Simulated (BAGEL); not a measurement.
# HF/def2-TZVPP (density fitting with qzvpp-jkfit) run of CuF (SMILES [F][Cu])

What is the vertical ionisation energy of CuF at HF/def2-TZVPP (density fitting with qzvpp-jkfit)? 

The calculation is run with BAGEL 1.2.2.

6 further runs of the same task are left out: 2 that didn't finish, 4 set aside as unsound or not needed.

**Measured values to compare with.**

From NIST CCCBDB, for the gas: dipole moment 5.77 D.

How close the calculation comes is told below.

## Step 1: The system as given

CuF: 2 atoms, total charge 0, spin state singlet. SMILES: `[F][Cu]`. The shape is that of a PBE0-D4/def2-TZVP optimisation.

Bond lengths: F1–Cu2 1.765 Å.

## Step 2: A single-point energy at HF/def2-TZVPP (density fitting with qzvpp-jkfit)

The input, calc.json:

```json
{ "bagel": [

{
  "title": "molecule",
  "basis": "tzvpp",
  "df_basis": "qzvpp-jkfit",
  "angstrom": "true",
  "geometry": [
    { "atom": "F", "xyz": [    0.751010,   -0.268940,    0.377080 ] },
    { "atom": "Cu", "xyz": [   -0.751010,    0.268940,   -0.377080 ] }
  ]
},
{ "title": "hf" },
{ "title": "print", "file": "orbitals.molden", "orbitals": "true" }

]}
```

On the command line:

```bash
$ BAGEL_NUM_THREADS=1 BAGEL calc.json > calc.out
```

Log:

```text
* using 1 threads per process

  ===============================================================
  ===============================================================

  *** Geometry ***

  { "atom" : "F", "xyz" : [      1.419203,     -0.508223,      0.712578 ] },
  { "atom" : "Cu", "xyz" : [     -1.419203,      0.508223,     -0.712578 ] },

  Number of auxiliary basis functions:      341

  Since a DF basis is specified, we compute 2- and 3-index integrals:
    o Being stored without compression. Storage requirement is 0.025 GB

  Number of basis functions:       95
  Number of electrons      :       38

    * METHOD: MOLECULE                             0.13

  *** RHF ***

  === Nuclear Repulsion ===
    78.2659449351

      * DIIS with orbital gradients will be used.

  === RHF iteration (tzvpp) ===
      0      -1737.60343372          0.05064806           0.04
      1      -1733.03072074          0.14157902           0.04
      2      -1738.38600378          0.00927444           0.04
      3      -1738.41217882          0.00373334           0.04
      4      -1738.41714063          0.00045314           0.04
      5      -1738.41739711          0.00019303           0.04
      6      -1738.41745911          0.00006832           0.04
      7      -1738.41746852          0.00004532           0.04
      8      -1738.41747002          0.00002272           0.04
      9      -1738.41747157          0.00001360           0.04
     10      -1738.41747219          0.00000691           0.04
     11      -1738.41747228          0.00000280           0.04
     12      -1738.41747229          0.00000074           0.04
     13      -1738.41747230          0.00000023           0.04
     14      -1738.41747230          0.00000017           0.04
     15      -1738.41747230          0.00000007           0.05
     16      -1738.41747230          0.00000002           0.04
     17      -1738.41747230          0.00000001           0.04
     18      -1738.41747230          0.00000000           0.04
    * SCF iteration converged.

    * Permanent dipole moment:
           (    2.134828,    -0.764491,     1.071891) a.u.

    * METHOD: HF                                   0.96

    * METHOD: PRINT                                0.02

  ===============================================================
```

It took 1.4 s on 1 thread of Arm Neoverse V2, shared host.

## Step 3: The doublet cation

The input, calc.json:

```json
{ "bagel": [

{
  "title": "molecule",
  "basis": "tzvpp",
  "df_basis": "qzvpp-jkfit",
  "angstrom": true,
  "geometry": [
    { "atom": "F", "xyz": [    0.751010,   -0.268940,    0.377080 ] },
    { "atom": "Cu", "xyz": [   -0.751010,    0.268940,   -0.377080 ] }
  ]
},
{
  "title": "uhf",
  "charge": 1,
  "nopen": 1
},
{
  "title": "print",
  "file": "orbitals.molden",
  "orbitals": true
}

]}
```

On the command line:

```bash
$ BAGEL_NUM_THREADS=1 BAGEL calc.json > calc.out
```

Log:

```text
* using 1 threads per process

  ===============================================================
  ===============================================================

  *** Geometry ***

  { "atom" : "F", "xyz" : [      1.419203,     -0.508223,      0.712578 ] },
  { "atom" : "Cu", "xyz" : [     -1.419203,      0.508223,     -0.712578 ] },

  Number of auxiliary basis functions:      341

  Since a DF basis is specified, we compute 2- and 3-index integrals:
    o Being stored without compression. Storage requirement is 0.025 GB

  Number of basis functions:       95
  Number of electrons      :       38

    * METHOD: MOLECULE                             0.14

  *** Open-shell HF ***

  === Nuclear Repulsion ===
    78.2659449351

      * DIIS with orbital gradients will be used.

  === UHF iteration (tzvpp) ===
      0      -1737.41720704          0.09219823           0.09
      1      -1735.51181291          0.20385638           0.10
      2      -1734.88947006          0.18853934           0.10
      3      -1738.04592704          0.01430281           0.09
      4      -1738.06805074          0.00270052           0.09
      5      -1738.07121305          0.00226335           0.11
      6      -1738.07359525          0.00172553           0.10
      7      -1738.07547766          0.00090114           0.10
      8      -1738.07664560          0.00039748           0.10
      9      -1738.07686678          0.00018572           0.10
     10      -1738.07685776          0.00026581           0.10
     11      -1738.07687633          0.00006273           0.10
     12      -1738.07687761          0.00002528           0.10
     13      -1738.07687775          0.00000263           0.09
     14      -1738.07687777          0.00000082           0.09
     15      -1738.07687778          0.00000021           0.09
     16      -1738.07687778          0.00000007           0.09
     17      -1738.07687778          0.00000003           0.09
     18      -1738.07687778          0.00000001           0.09
     19      -1738.07687778          0.00000001           0.09
    * SCF iteration converged.

    * S^2 (UHF) is 0.7569

    * Permanent dipole moment:
           (    0.508071,    -0.181942,     0.255101) a.u.

    * METHOD: UHF                                  2.17

    * METHOD: PRINT                                0.02

  ===============================================================
```

Wall time 2.6 s (1 thread of Arm Neoverse V2, shared host).

## Step 4: Summary of results

Level: HF/def2-TZVPP (density fitting with qzvpp-jkfit).

```
                                          quantity           value
                         singlet CuF: total energy  -1738.41747 Eh
                        singlet CuF: dipole moment          6.38 D
                          singlet CuF: HOMO energy       -11.91 eV
                          singlet CuF: LUMO energy        -0.05 eV
                        singlet CuF: HOMO–LUMO gap        11.87 eV
                      doublet cation: total energy  -1738.07688 Eh
                              doublet cation: ⟨S²⟩           0.757
vertical ionisation energy (to the doublet cation)        9.268 eV
```

What this shows: Removing an electron at fixed nuclei costs 9.27 eV (214 kcal/mol). −ε(HOMO) before ionisation, 11.91 eV, is 2.65 eV above this ionisation energy. At HF/def2-TZVPP: Experiment gives 5.77 D for the dipole moment (NIST CCCBDB), so the computed value is 0.61 D (10 %) too high.
